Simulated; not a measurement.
**Co3Ge2: response to strain, displacements and fields**

This session takes Co3Ge2 and sets out to tighten the relaxation for response calculations, compute the phonons at Γ and, if it has a gap, its response to an electric field, read the electric field gradients at the nuclei and get the elastic tensor.

Program: an electronic-structure code. Level of theory: DFT PBEsol, scalar-relativistic, plane waves, PAW. These are calculated values, not measurements.

1 further run of the same task is left out (set aside as unsound or not needed).

## 1. The structure to begin with

The structure is hexagonal, space group P-6m2 (No. 187). Conventional cell: a = 3.873 Å, b = 3.873 Å, c = 4.796 Å, α = 90.00°, β = 90.00°, γ = 120.00°. Co (site symmetry 3m) has 5 Co at 2.32 to 2.55 Å and 6 Ge at 2.52 to 2.55 Å as nearest neighbours. Co (site symmetry -6m2) is surrounded by 5 Ge at 2.24 to 2.40 Å and 6 Co at 2.55 Å. Around Ge (site symmetry -6m2) lie 8 Co at 2.40 to 2.52 Å. Ge (site symmetry -6m2) has 9 Co at 2.24 to 2.55 Å as nearest neighbours.

As a file:

```
CELL_PARAMETERS angstrom
3.87313 0.00000 0.00000
-1.93657 3.35423 0.00000
0.00000 0.00000 4.79560
ATOMIC_POSITIONS crystal
Co 0.66667 0.33333 0.24229
Co 0.66667 0.33333 0.75771
Co 0.00000 0.00000 0.50000
Ge 0.00000 0.00000 0.00000
Ge 0.33333 0.66667 0.50000
```

It goes back to an entry of the Materials Project, which need not be the stable form.

This cell was relaxed beforehand with the same method: volume 12.46 Å³/atom, gap on the mesh none (metal), site moments up to 0.8 μB.

## 2. Tight relaxation for the response runs, with the smearing for a metal

The response runs start from a cell at rest, found with their own mesh and filling of the bands.

The input, input.yaml:

```yaml
crystal:
  lattice:
    - [3.87313298, 0.0, 0.0]
    - [-1.93656649, 3.3542315529, 0.0]
    - [0.0, 0.0, 4.7956043962]
  atoms:
    - { symbol: Co, position: [0.6666666667, 0.3333333333, 0.2422894039], spin: 0.86 }
    - { symbol: Co, position: [0.6666666667, 0.3333333333, 0.7577105961], spin: 0.86 }
    - { symbol: Co, position: [0.0, 0.0, 0.5], spin: 0.44 }
    - { symbol: Ge, position: [0.0, 0.0, 0.0] }
    - { symbol: Ge, position: [0.3333333333, 0.6666666667, 0.5] }
basis:
  ecutwfc: 420
kpoints:
  mp_grid: { grid: [12, 12, 8] }
hamiltonian:
  xc: pbesol
scf:
  occupations: { method: gaussian, width: 0.2 }
output:
  forces: true
  stress: true
  eigenvalues: true
  populations: true
magnetization:
  spin_polarized: true
relax:
  adjacent_minimum: "off"
  f_tol: 0.001
  max_steps: 60
  cell: { stress_tol: 0.01 }
```

Started as:

```bash
$ dft run input.yaml --threads 2 --pin off --max-ram 6144MiB --backend cpu --events-out ev --progress --plain --runs-dir out
```

Log:

```text
Warning: RAYON_NUM_THREADS=2 ignored (pool sized by the plan → 2); use --threads N
Engine: dft, x86_64-unknown-linux-gnu
Pseudopotentials: kind: paw
Pseudopotential: Co, paw, valence charge 17, recommended cutoff 420 eV (normal), Co.paw
Pseudopotential: Ge, paw, valence charge 14, recommended cutoff 420 eV (normal), Ge.paw
Functional definition: PBEsol
  exchange = pbesol_x
  correlation = pbesol_c
Crystal: 5 atoms, lattice volume = 62.302 Å³
Basis set: ecut = 420 eV, 1241 PW (Γ), exchange–correlation on 54×54×72 points (8 copies of the dense FFT grid, shifted against one another)
Bands: 49, of which v1, the nominal top of the filled ones, is band 40 counted from 1 (39 counted from 0)
Symmetry: 12 space group operations
Space group: P-6m2 (ITA 187), of the structure as read, at distance tolerance 4.0e-5 Å
Magnetic group: BNS 187.209 (UNI 1439), of the structure as read, at distance tolerance 4.0e-5 Å
k-points: 95 of 1152 (time reversal used)
Non-local potential: Co, projectors of the file, l = 0: 3, l = 1: 2, l = 2: 3, l = 3: 1
Non-local potential: Ge, projectors of the file, l = 0: 2, l = 1: 2, l = 2: 3, l = 3: 1
PAW form: soft (Blöchl's): semilocal exchange-correlation on the pseudo side does not see the compensation charge
PAW frozen core: Co, regenerated for the run's functional, and the local potential with it (the file was generated under x = pbe(κ = 0.804, μ = 0.2195149727645171), c = pbe(β = 0.06672455060314922))
PAW frozen core: Ge, regenerated for the run's functional, and the local potential with it (the file was generated under x = pbe(κ = 0.804, μ = 0.2195149727645171), c = pbe(β = 0.06672455060314922))
PAW one-centre angular grid: Co, 590 points (default); XC on 64 Gauss nodes
PAW one-centre angular grid: Ge, 590 points (default); XC on 64 Gauss nodes
Initial density: superposition of atomic densities (chi_scale 0.1, normalization cell)
Starting moments: Σ|m| = 2.16 μB on 3 of 5 sites
Initial wavefunctions: pseudopotential atomic-orbital guess
Functional: x = pbesol(κ = 0.804, μ = 0.12345679012345678), c = pbesol(β = 0.046)
SCF iter   1: F=—  HF=-23783.081153 eV  |F-HF|=—  |Δ(HF+E_count)|=         —  Δρ=5.27e-2 (↑3.08e-2 ↓5.27e-2)  dr2=2.51e0  dr2_m=1.16e-1  M=2.156 μB ∫|m|=2.343 μB  β_m=0.30  ethr=3.10e-3  ⟨swp⟩=5.5  Hψ=29053  notcnv=0  defer=20
Mixer restart at iter 1: flushing history
preconditioner: auto → Kerker (q_TF=auto, 2.838 Å⁻¹)  [metal: Δε(μ)=0.008 eV  Ē_g=14.880 eV  σ=0.200 eV  W_gap=0.02  n_scr=22 (ndim 8)  ℏωp=34.9 eV  f_vac=0.000  D(μ)=6.55/eV (n_scr^D=96)]
spin=Collinear: Kerker preconditioning applied to the charge; magnetization (m = ρ↑ − ρ↓) channel mixes plain (no charge-response kernel on spin).
SCF iter   2: F=—  HF=-23783.083633 eV  |F-HF|=—  |Δ(HF+E_count)|=   2.48e-3  Δρ=2.20e-2 (↑2.16e-2 ↓2.20e-2)  dr2=1.37e0  dr2_m=8.15e-2  M=2.164 μB ∫|m|=2.378 μB  β_m=0.35  ethr=3.10e-3  ⟨swp⟩=2.1  Hψ=12161  notcnv=0  defer=477
SCF iter   3: F=—  HF=-23784.819104 eV  |F-HF|=—  |Δ(HF+E_count)|=    1.74e0  Δρ=2.13e-2 (↑2.13e-2 ↓1.71e-2)  dr2=1.42e0  dr2_m=3.74e-2  M=2.135 μB ∫|m|=2.376 μB  β_m=0.39  ethr=1.73e-3  ⟨swp⟩=2.0  Hψ=10399  notcnv=0  defer=478
SCF iter   4: F=—  HF=-23786.456537 eV  |F-HF|=—  |Δ(HF+E_count)|=    1.64e0  Δρ=1.38e-2 (↑1.38e-2 ↓1.30e-2)  dr2=8.83e-1  dr2_m=6.41e-3  M=2.061 μB ∫|m|=2.340 μB  β_m=0.42  ethr=1.73e-3  ⟨swp⟩=2.0  Hψ=12037  notcnv=0  defer=497
SCF iter   5: F=—  HF=-23786.859423 eV  |F-HF|=—  |Δ(HF+E_count)|=   4.03e-1  Δρ=1.15e-2 (↑1.15e-2 ↓1.06e-2)  dr2=2.11e-1  dr2_m=6.28e-4  M=1.966 μB ∫|m|=2.272 μB  β_m=0.53  ethr=1.12e-3  ⟨swp⟩=2.0  Hψ=14018  notcnv=0  defer=500
SCF iter   6: F=—  HF=-23786.711971 eV  |F-HF|=—  |Δ(HF+E_count)|=         —  Δρ=1.58e-2 (↑1.58e-2 ↓4.69e-3)  dr2=1.11e-1  dr2_m=2.82e-2  M=1.798 μB ∫|m|=2.110 μB  β_m=0.53  ethr=2.67e-4  ⟨swp⟩=2.1  Hψ=14927  notcnv=0  defer=500
Mixer restart at iter 6: flushing history
SCF iter   7: F=—  HF=-23786.791391 eV  |F-HF|=—  |Δ(HF+E_count)|=   7.94e-2  Δρ=4.71e-3 (↑4.71e-3 ↓2.65e-3)  dr2=1.67e-2  dr2_m=4.55e-3  M=1.817 μB ∫|m|=2.120 μB  β_m=0.66  ethr=1.41e-4  ⟨swp⟩=2.0  Hψ=13374  notcnv=0  defer=500
SCF iter   8: F=—  HF=-23786.810719 eV  |F-HF|=—  |Δ(HF+E_count)|=   1.93e-2  Δρ=5.46e-3 (↑5.46e-3 ↓4.95e-3)  dr2=4.73e-2  dr2_m=8.41e-5  M=1.836 μB ∫|m|=2.130 μB  β_m=0.61  ethr=2.11e-5  ⟨swp⟩=2.4  Hψ=16145  notcnv=0  defer=500
SCF iter   9: F=—  HF=-23786.808408 eV  |F-HF|=—  |Δ(HF+E_count)|=   2.31e-3  Δρ=1.36e-3 (↑1.36e-3 ↓1.19e-3)  dr2=2.04e-3  dr2_m=3.20e-4  M=1.845 μB ∫|m|=2.137 μB  β_m=0.80  ethr=2.11e-5  ⟨swp⟩=2.0  Hψ=17266  notcnv=0  defer=500
SCF iter  10: F=—  HF=-23786.808711 eV  |F-HF|=—  |Δ(HF+E_count)|=   3.03e-4  Δρ=5.67e-4 (↑4.23e-4 ↓5.67e-4)  dr2=5.50e-4  dr2_m=6.84e-6  M=1.843 μB ∫|m|=2.137 μB  β_m=0.90  ethr=2.58e-6  ⟨swp⟩=2.0  Hψ=17977  notcnv=0  defer=495
SCF iter  11: F=—  HF=-23786.808709 eV  |F-HF|=—  |Δ(HF+E_count)|=   2.05e-6  Δρ=6.36e-4 (↑5.81e-4 ↓6.36e-4)  dr2=5.57e-4  dr2_m=6.32e-6  M=1.840 μB ∫|m|=2.133 μB  β_m=0.69  ethr=6.96e-7  ⟨swp⟩=2.0  Hψ=16664  notcnv=0  defer=495
SCF iter  12: F=—  HF=-23786.808682 eV  |F-HF|=—  |Δ(HF+E_count)|=   2.70e-5  Δρ=1.64e-4 (↑1.39e-4 ↓1.64e-4)  dr2=8.50e-5  dr2_m=2.35e-7  M=1.840 μB ∫|m|=2.133 μB  β_m=0.69  ethr=6.96e-7  ⟨swp⟩=2.0  Hψ=12982  notcnv=0  defer=495
SCF iter  13: F=—  HF=-23786.808674 eV  |F-HF|=—  |Δ(HF+E_count)|=   7.66e-6  Δρ=1.13e-4 (↑7.50e-5 ↓1.13e-4)  dr2=2.06e-5  dr2_m=4.13e-7  M=1.840 μB ∫|m|=2.132 μB  β_m=0.68  ethr=1.08e-7  ⟨swp⟩=2.6  Hψ=13492  notcnv=0  defer=495
SCF iter  14: F=—  HF=-23786.808674 eV  |F-HF|=—  |Δ(HF+E_count)|=   2.06e-8  Δρ=6.19e-5 (↑4.22e-5 ↓6.19e-5)  dr2=6.36e-6  dr2_m=2.76e-7  M=1.839 μB ∫|m|=2.132 μB  β_m=0.79  ethr=2.61e-8  ⟨swp⟩=2.4  Hψ=13280  notcnv=0  defer=495
SCF iter  15: F=—  HF=-23786.808674 eV  |F-HF|=—  |Δ(HF+E_count)|=   2.06e-7  Δρ=2.92e-5 (↑2.92e-5 ↓1.96e-5)  dr2=1.03e-6  dr2_m=1.50e-8  M=1.839 μB ∫|m|=2.132 μB  β_m=0.89  ethr=8.05e-9  ⟨swp⟩=2.0  Hψ=11546  notcnv=0  defer=495
SCF iter  16: F=—  HF=-23786.808674 eV  |F-HF|=—  |Δ(HF+E_count)|=   1.09e-7  Δρ=3.49e-5 (↑2.05e-5 ↓3.49e-5)  dr2=1.30e-6  dr2_m=4.32e-8  M=1.839 μB ∫|m|=2.132 μB  β_m=0.95  ethr=1.30e-9  ⟨swp⟩=2.1  Hψ=12504  notcnv=0  defer=495
SCF iter  17: F=—  HF=-23786.808674 eV  |F-HF|=—  |Δ(HF+E_count)|=   3.46e-8  Δρ=1.63e-5 (↑1.63e-5 ↓1.12e-5)  dr2=3.32e-7  dr2_m=5.33e-9  M=1.839 μB ∫|m|=2.132 μB  β_m=0.74  ethr=1.30e-9  ⟨swp⟩=2.0  Hψ=11838  notcnv=0  defer=495
SCF iter  18: F=—  HF=-23786.808674 eV  |F-HF|=—  |Δ(HF+E_count)|=   6.31e-8  Δρ=5.02e-6 (↑1.38e-6 ↓5.02e-6)  dr2=1.05e-8  dr2_m=4.06e-9  M=1.840 μB ∫|m|=2.132 μB  β_m=0.85  ethr=4.21e-10  ⟨swp⟩=2.0  Hψ=12046  notcnv=0  defer=495
SCF iter  19: F=-23786.808674 eV  HF=-23786.808674 eV  |F-HF|=2.70e-9  |Δ(HF+E_count)|=  2.95e-10  Δρ=1.43e-6 (↑9.94e-7 ↓1.43e-6)  dr2=2.95e-9  dr2_m=7.35e-11  M=1.840 μB ∫|m|=2.132 μB  ethr=1.33e-11  ⟨swp⟩=8.1  Hψ=31462  notcnv=0
SCF 1 converged in 19 iterations: F = -23786.808674 eV  dr2 = 2.95e-9
relax step   1: F+E_penalty+E_count = -23786.80867434 eV  Δ(F+E_penalty+E_count) = +0.000e0 eV  max|allowed force component| = 4.739e-2 eV/Å  Δτ_max = 0.0000 Å  P = +0.068 GPa  Ω = 62.302 Å³  (19 SCF iters, dr2 threshold 1.00e-7 eV, accepted)
[... 13 lines left out ...]
relax step   2: F+E_penalty+E_count = -23786.80879412 eV  Δ(F+E_penalty+E_count) = -1.198e-4 eV  max|allowed force component| = 3.180e-2 eV/Å  Δτ_max = 0.0008 Å  P = +0.019 GPa  Ω = 62.316 Å³  energy of the carried Pulay correction = -1.046e-5 eV  (5 SCF iters, dr2 threshold 3.20e-7 eV, accepted)
[... 14 lines left out ...]
relax step   3: F+E_penalty+E_count = -23786.80888557 eV  Δ(F+E_penalty+E_count) = -9.145e-5 eV  max|allowed force component| = 3.599e-5 eV/Å  Δτ_max = 0.0018 Å  P = +0.018 GPa  Ω = 62.314 Å³  energy of the carried Pulay correction = -9.206e-6 eV  (8 SCF iters, dr2 threshold 9.22e-8 eV, accepted)
[... 15 lines left out ...]
relax step   4: F+E_penalty+E_count = -23786.80888052 eV  Δ(F+E_penalty+E_count) = +5.050e-6 eV  max|allowed force component| = 7.824e-5 eV/Å  Δτ_max = 0.0000 Å  P = -0.005 GPa  Ω = 62.322 Å³  energy of the carried Pulay correction = -1.456e-5 eV  (10 SCF iters, dr2 threshold 9.74e-10 eV, accepted)
[... 15 lines left out ...]
relax step   5: F+E_penalty+E_count = -23786.80888444 eV  Δ(F+E_penalty+E_count) = -3.919e-6 eV  max|allowed force component| = 7.806e-5 eV/Å  Δτ_max = 0.0000 Å  P = -0.005 GPa  Ω = 62.322 Å³  stress off target by 7.20e-3 GPa  SCF on the basis re-selected at this cell (its energy is not comparable with the rows above)  (11 SCF iters)
basis re-selected at this cell: Δ(F+E_penalty+E_count) = -3.919e-6 eV, ΔP = +0.000 GPa vs the last step (what re-selecting the basis moved, of the pressure what is left beyond the Pulay correction that the steps carried, after the strain that the cell walked since its last selection, with what the two solves' SCF thresholds leave and, on support functions, any second-order correction that the steps lacked; it is no measure of the basis error at this ecutwfc). This SCF's stress stands 7.20e-3 GPa from its target on what of the cell is left free (relax.cell.stress_tol is 1.00e-2 GPa) and its largest allowed force component is 7.81e-5 eV/Å (relax.f_tol is 1.00e-3 eV/Å): within both
SCF converged after 11 iterations
Magnetization: 1.8257 μB (40.4129 up, 38.5871 down)
Absolute magnetization: 2.1173 μB (∫|ρ↑−ρ↓|, with the PAW one-centre terms)
Spin contamination: 0.0385 ħ² per cell (⟨S²⟩ above its minimum at these occupations)
Per-site moments (μB) at R_I (Å): [(0.7736145926037451, 0.9619108897838199), (0.7736145926037448, 0.9619108897838199), (0.38929459238431946, 0.9219960148110955), (-0.022995229439856702, 0.9903146580810117), (-0.01926782005793967, 0.9219960148110955)]
Free energy (F): -23786.808884 eV
Harris-Foulkes:  -23786.808884 eV  (|F-HF|=0.00e0)
Internal energy: -23786.712614 eV  (E = F + TS)
E sigma→0 (E₀):  -23786.760749 eV
Entropy (-TS):   -0.096270 eV (-19.254 meV/atom)
Fermi energy:    16.433568 eV
--- Per-component energies (eV) ---
  E_band       = -911.088048
  E_kinetic    = 1596.438891
  E_local      = -13616.047378  (includes V_loc(G=0)·N_el)
  E_nonlocal   = 2220.010179
  E_hartree    = 5870.759654
  E_xc         = -626.777619
  E_vxc        = -747.936386  (∫ρ·V_xc dr)
  E_paw        = -8415.626294  (= ΣΔE_a)
  E_vpaw       = -2105.073455  (= ΣTr[D̂ρ^β])
  E_aug_tail   = 0.000844  (compensation charges beyond the density's cutoff)
  E_ewald      = -10817.872022
  E_core_change = 2.401130  (= ΣΔE_core)
  E_smearing   = -0.096270  (= −TS)
  E_closure    = -0.000000  (closes the sum)
  Σ components = -23786.808884   (vs F -23786.808884, Δ=0.00e0)
--- Forces (eV/Å), atoms counted from 1 ---
  atom   1  Co     0.00000000    -0.00000000     0.00007806
  atom   2  Co    -0.00000000    -0.00000000    -0.00007806
  atom   3  Co    -0.00000000     0.00000000    -0.00000000
  atom   4  Ge     0.00000000     0.00000000     0.00000000
  atom   5  Ge    -0.00000000    -0.00000000    -0.00000000
  max |Σ_I F_I| component: 7.40e-17 eV/Å
--- Stress (GPa, compression-positive) ---
       -0.003690      -0.000000      -0.000000
       -0.000000      -0.003690       0.000000
       -0.000000       0.000000      -0.007203
  P = ⅓ Tr σ = -0.0049 GPa (-0.049 kbar)
--- Band table (eV; the first three rows and the last of 190) ---
  k-point 0 ↑: bands = ["-78.4679", "-78.4345", "-78.3245", "-42.2729", "-42.0133", "-41.8408", "-41.8408", "-41.7575", "-41.7452", "-41.7452", "-41.7400", "-41.7400", "-8.0826", "-8.0430", "-8.0430", "-7.9823", "-7.9823", "-7.8977", "-7.8752", "-7.8752", "-7.8734", "-7.8734", "3.8630", "8.5808", "10.8028", "11.7509", "11.7509", "12.9582", "13.4821", "13.4821", "13.5764", "13.5764", "14.4227", "14.4227", "15.4599", "15.4599", "15.8327", "16.0164", "16.0164", "17.3122", "18.9711", "18.9711", "19.8950", "20.5570", "20.5570", "21.1107", "22.7199", "23.1865", "23.1865"]
[... 3 lines left out ...]
--- Relaxed structure (4 steps of the walk, 4 accepted, 1 SCFs on fresh bases) ---
  F+E_penalty+E_count = -23786.80888444 eV   max|allowed force component| = 7.806e-5 eV/Å   (the final SCF, on the basis selected at the relaxed cell)
  cell:  # Å, volume = 62.3220 Å³
    - [3.8713792534032594, 4.390494255327419e-34, 0.0]
    - [-1.9356896267016297, 3.3527127811312565, 0.0]
    - [0.0, 0.0, 4.801525614938239]
  atoms:
    - { symbol: Co, position: [0.6666666666666667, 0.33333333333333337, 0.24282961024927388] }
    - { symbol: Co, position: [0.6666666666666667, 0.33333333333333337, 0.7571703897507263] }
    - { symbol: Co, position: [-2.3684757860264052e-17, -1.4802973661453345e-17, 0.5000000000000001] }
    - { symbol: Ge, position: [-2.3684757860264052e-17, -1.4802973661453345e-17, 0.0] }
    - { symbol: Ge, position: [0.3333333333333334, 0.666666666666667, 0.5000000000000001] }
--- Löwdin populations: 5 sites ---
  site symbol       q [e]    m [muB]
     0     Co     16.5526     0.7825
     1     Co     16.5526     0.7825
     2     Co     16.6356     0.3932
     3     Ge     14.3854    -0.0452
     4     Ge     14.3510    -0.0507
  spilling = 0.006618 (of n_electrons = 79.000000)
```

Run time: 3.2 min. Hardware: 2 threads of Intel Xeon Platinum 8375C at 2.90GHz (Ice Lake), shared host; peak memory 0.76 GiB.

The steps of the relaxation:

```
step  E - E(step 1) (eV/cell)  largest force component (eV/Å)  pressure (GPa)  volume (Å³)
   1                   0.0000                          0.0474            0.07        62.30
   2                  -0.0001                          0.0318            0.02        62.32
   3                  -0.0002                          0.0000            0.02        62.31
   4                  -0.0002                          0.0001           -0.01        62.32
   5                  -0.0002                          0.0001            0.00        62.32
```

Step 1 is the start. Step 5 repeats the geometry before it on a plane-wave basis chosen anew for that cell, so its energy need not be comparable with the rows above.

|  | before | after | change |
| --- | --- | --- | --- |
| a (Å) | 3.873 | 3.871 | 0.0 % |
| b (Å) | 3.873 | 3.871 | 0.0 % |
| c (Å) | 4.796 | 4.802 | +0.1 % |
| volume (Å³/atom) | 12.46 | 12.46 | 0.0 % |
| shortest distance (Å) | 2.236 | 2.235 | 0.0 % |
| space group (0.01 Å) | P-6m2 | P-6m2 | same |

The run keeps the 12 symmetry operations of the start, so it could not have lowered the symmetry.

Site by site:

| atom | moment in the atom's sphere (μB) | Löwdin electrons |
| --- | --- | --- |
| Co1 | 0.77 | 16.55 |
| Co2 | 0.77 | 16.55 |
| Co3 | 0.39 | 16.64 |
| Ge4 | -0.02 | 14.39 |
| Ge5 | -0.02 | 14.35 |

The Löwdin counts miss 0.52 of the 79 electrons, which the atomic orbitals do not span, so they are no charges.

(Part 1 of 3 ends here.)
